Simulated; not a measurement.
# C2H8AlFSi: one molecule under many settings, part 2 of 2

Gaussian basis; the settings change from run to run.

## (9) PBE/ANO-RCC-VTZP

Set apart from the defaults: density fitting with def2-universal-jkfit.

File in.yaml:

```yaml
crystal:
  periodic: [false, false, false]
  atoms:
    - {symbol: C, position_ang: [-1.461823, 0.204315, 0.492834]}
    - {symbol: C, position_ang: [0.045015, 0.401340, 0.258789]}
    - {symbol: Si, position_ang: [0.998613, -1.170131, 0.615984]}
    - {symbol: Al, position_ang: [0.508473, 1.082507, -1.502911]}
    - {symbol: F, position_ang: [-0.623240, 0.950140, -2.700752]}
    - {symbol: H, position_ang: [-1.881629, -0.518178, -0.211333]}
    - {symbol: H, position_ang: [-1.672584, -0.165783, 1.501563]}
    - {symbol: H, position_ang: [-2.024842, 1.132339, 0.364961]}
    - {symbol: H, position_ang: [0.454917, 1.140365, 0.964725]}
    - {symbol: H, position_ang: [0.757523, -1.648443, 2.006164]}
    - {symbol: H, position_ang: [2.461811, -0.951961, 0.433861]}
    - {symbol: H, position_ang: [0.577580, -2.250861, -0.320446]}
    - {symbol: H, position_ang: [1.880585, 1.759751, -1.888840]}
basis:
  gaussian: {orbitals: ANO-RCC-VTZP, fitting: {mean_field: def2-universal-jkfit}}
hamiltonian: {xc: {name: PBE}}
output: {forces: true}
```

Launch:

```
$ dft run in.yaml --threads 4 --pin off --events-out ev --progress --plain --max-ram 10444MiB
```

Standard output (excerpt; [...] marks lines left out):

```text
Functional definition: PBE
  name "PBE"
  cite "Perdew, Burke & Ernzerhof, Phys. Rev. Lett. 77, 3865 (1996) doi:10.1103/PhysRevLett.77.3865"
  parent pbe
[...]
627 factors; integrals over basis functions are off by at most 9.9e-1 eV
[...]
mean field -19418.81741439 eV, -713.6283774317 hartree, gradient 3.2e-5 eV, S^2 0.000000; 0 other end points of the search recorded, 0 dependent functions left out
[...]
reference -19418.81748796 eV, -713.6283801354 hartree; 28, 28 occupied and 242, 242 virtual orbitals, 627 factors
Total energy: -19418.81748796 eV, -713.6283801354 hartree
Relativity: scalar
Atom 0 at    -1.461823     0.204315     0.492834 Å, force    -0.025221     0.009547     0.003044 eV/Å
Atom 1 at     0.045015     0.401340     0.258789 Å, force    -0.030826     0.062221    -0.015261 eV/Å
Atom 2 at     0.998613    -1.170131     0.615984 Å, force     0.084440    -0.081196    -0.006695 eV/Å
Atom 3 at     0.508473     1.082507    -1.502911 Å, force     0.468626     0.072422     0.396777 eV/Å
Atom 4 at    -0.623240     0.950140    -2.700752 Å, force    -0.504339    -0.056200    -0.546322 eV/Å
Atom 5 at    -1.881629    -0.518178    -0.211333 Å, force    -0.089283    -0.132069    -0.123464 eV/Å
Atom 6 at    -1.672584    -0.165783     1.501563 Å, force    -0.051158    -0.070442     0.190984 eV/Å
Atom 7 at    -2.024842     1.132339     0.364961 Å, force    -0.113005     0.169416    -0.022026 eV/Å
Atom 8 at     0.454917     1.140365     0.964725 Å, force     0.071406     0.129877     0.111880 eV/Å
Atom 9 at     0.757523    -1.648443     2.006164 Å, force    -0.024193    -0.056442     0.150334 eV/Å
Atom 10 at     2.461811    -0.951961     0.433861 Å, force     0.152697     0.010946    -0.013621 eV/Å
Atom 11 at     0.577580    -2.250861    -0.320446 Å, force    -0.040580    -0.113122    -0.088517 eV/Å
Atom 12 at     1.880585     1.759751    -1.888840 Å, force     0.101436     0.055041    -0.037114 eV/Å
Dipole moment:     0.019157     0.117619     0.342486 e Å
```

Wall time 6 s (4 threads of Arm Neoverse V2, shared host); peak memory 0.5 GiB.

Largest force 0.746 eV/Å, dipole 1.74 D.

## (10) wB97/6-31G*

This run has atoms shaken by 0.15 Å, the search for lower states set to full.

File in.yaml:

```yaml
crystal:
  periodic: [false, false, false]
  atoms:
    - {symbol: C, position_ang: [-1.252530, 0.224145, 0.387402]}
    - {symbol: C, position_ang: [0.149462, 0.580165, -0.010263]}
    - {symbol: Si, position_ang: [1.081356, -1.222652, 0.662987]}
    - {symbol: Al, position_ang: [0.427159, 0.983867, -1.581748]}
    - {symbol: F, position_ang: [-1.024045, 1.040710, -3.124399]}
    - {symbol: H, position_ang: [-1.991507, -0.655996, 0.115912]}
    - {symbol: H, position_ang: [-1.850919, -0.000690, 1.500149]}
    - {symbol: H, position_ang: [-2.104773, 1.149574, 0.386064]}
    - {symbol: H, position_ang: [0.576553, 1.172174, 0.646838]}
    - {symbol: H, position_ang: [0.925613, -1.812553, 1.963903]}
    - {symbol: H, position_ang: [2.448205, -1.032643, 0.690589]}
    - {symbol: H, position_ang: [0.560076, -2.164422, 0.048822]}
    - {symbol: H, position_ang: [1.832625, 1.506055, -1.912024]}
basis:
  gaussian: {orbitals: "6-31G*"}
hamiltonian: {xc: {name: wB97}}
scf: {lower_state_search: full}
```

Launched as before.

Standard output (excerpt; [...] marks lines left out):

```text
Functional definition: wB97
  name "wB97"
  cite "Chai & Head-Gordon, J. Chem. Phys. 128, 084106 (2008) doi:10.1063/1.2834918"
  cite "Becke, J. Chem. Phys. 107, 8554 (1997) doi:10.1063/1.475007"
[...]
  # The coefficients of nought are those of the uniform gas.
[...]
      + integral(e_c_pw_opposite_spin*poly(b97_u_opposite, 1, cos1, cos2, cos3, cos4))
1228 factors; their error is unknown
424 factors; integrals over basis functions are off by at most 1.5e-5 eV
[...]
mean field -19388.48423844 eV, -712.5136537760 hartree, gradient 3.0e-5 eV, S^2 0.000000; 0 other end points of the search recorded, 0 dependent functions left out
reference -19388.48422491 eV, -712.5136532789 hartree; 28, 28 occupied and 71, 71 virtual orbitals, 1228 factors
Total energy: -19388.48422491 eV, -712.5136532789 hartree
```

Wall time 3.2 s (4 threads of Arm Neoverse V2, shared host).

## (11) The runs in one table

| level | charge | multiplicity | geometry | functions | energy (eV) | time |
| --- | --- | --- | --- | --- | --- | --- |
| r2SCAN50/def2-mTZVPP | 0 | 1 | relaxed | 151 | -19394.775 | 2.4 s |
| BHLYP/6-31++G** | 0 | 1 | shaken | 151 | -19385.251 | 2.9 s |
| B3LYP5/def2-SVP | 0 | 1 | relaxed | 118 | -19385.031 | 5.5 s |
| r2SCAN0/cc-pVTZ-DK | 0 | 1 | relaxed | 270 | -19427.133 | 9 s |
| PBEsol/6-31++G** | 0 | 1 | relaxed | 151 | -19337.620 | 1.9 s |
| B2GP-PLYP/cc-pVTZ | 0 | 1 | relaxed | 270 | -19387.230 | 74 s |
| PBE-QIDH/cc-pVDZ | 0 | 1 | relaxed | 118 | -19379.094 | 18 s |
| PBE/ANO-RCC-VTZP | 0 | 1 | relaxed | 270 | -19418.817 | 6 s |
| wB97/6-31G* | 0 | 1 | shaken | 99 | -19388.484 | 3.2 s |

## (12) Outcome

The summary covers parts 1 to 2.

```
                                         quantity                    value
                                             runs                        9
                                         quickest  PBEsol/6-31++G**, 1.9 s
                                          slowest  B2GP-PLYP/cc-pVTZ, 74 s
spread of total energies, same state and geometry                  89.5 eV
                  dipole, same state and geometry           1.60 to 1.80 D
```

**Reading.** B2GP-PLYP/cc-pVTZ took 40 times as long as PBEsol/6-31++G**. The jobs differ in tasks and options as well as level. Total energies at one charge and spin differ by 90 eV between levels, so only differences within one level mean anything. Some of these runs are scalar-relativistic and others not, which shifts the totals of all-electron atoms past neon by several eV an atom and more; core potentials, where a basis has them, take the core out of the total altogether. At the PBE0-D4/def2-TZVP geometry and in the same state, the sound runs without point charges leave forces up to 1.20 eV/Å (PBE-QIDH/cc-pVDZ), against 25.1 eV/Å where the atoms were moved. At that geometry and state the dipole changes by 12 % between the lowest and highest value.
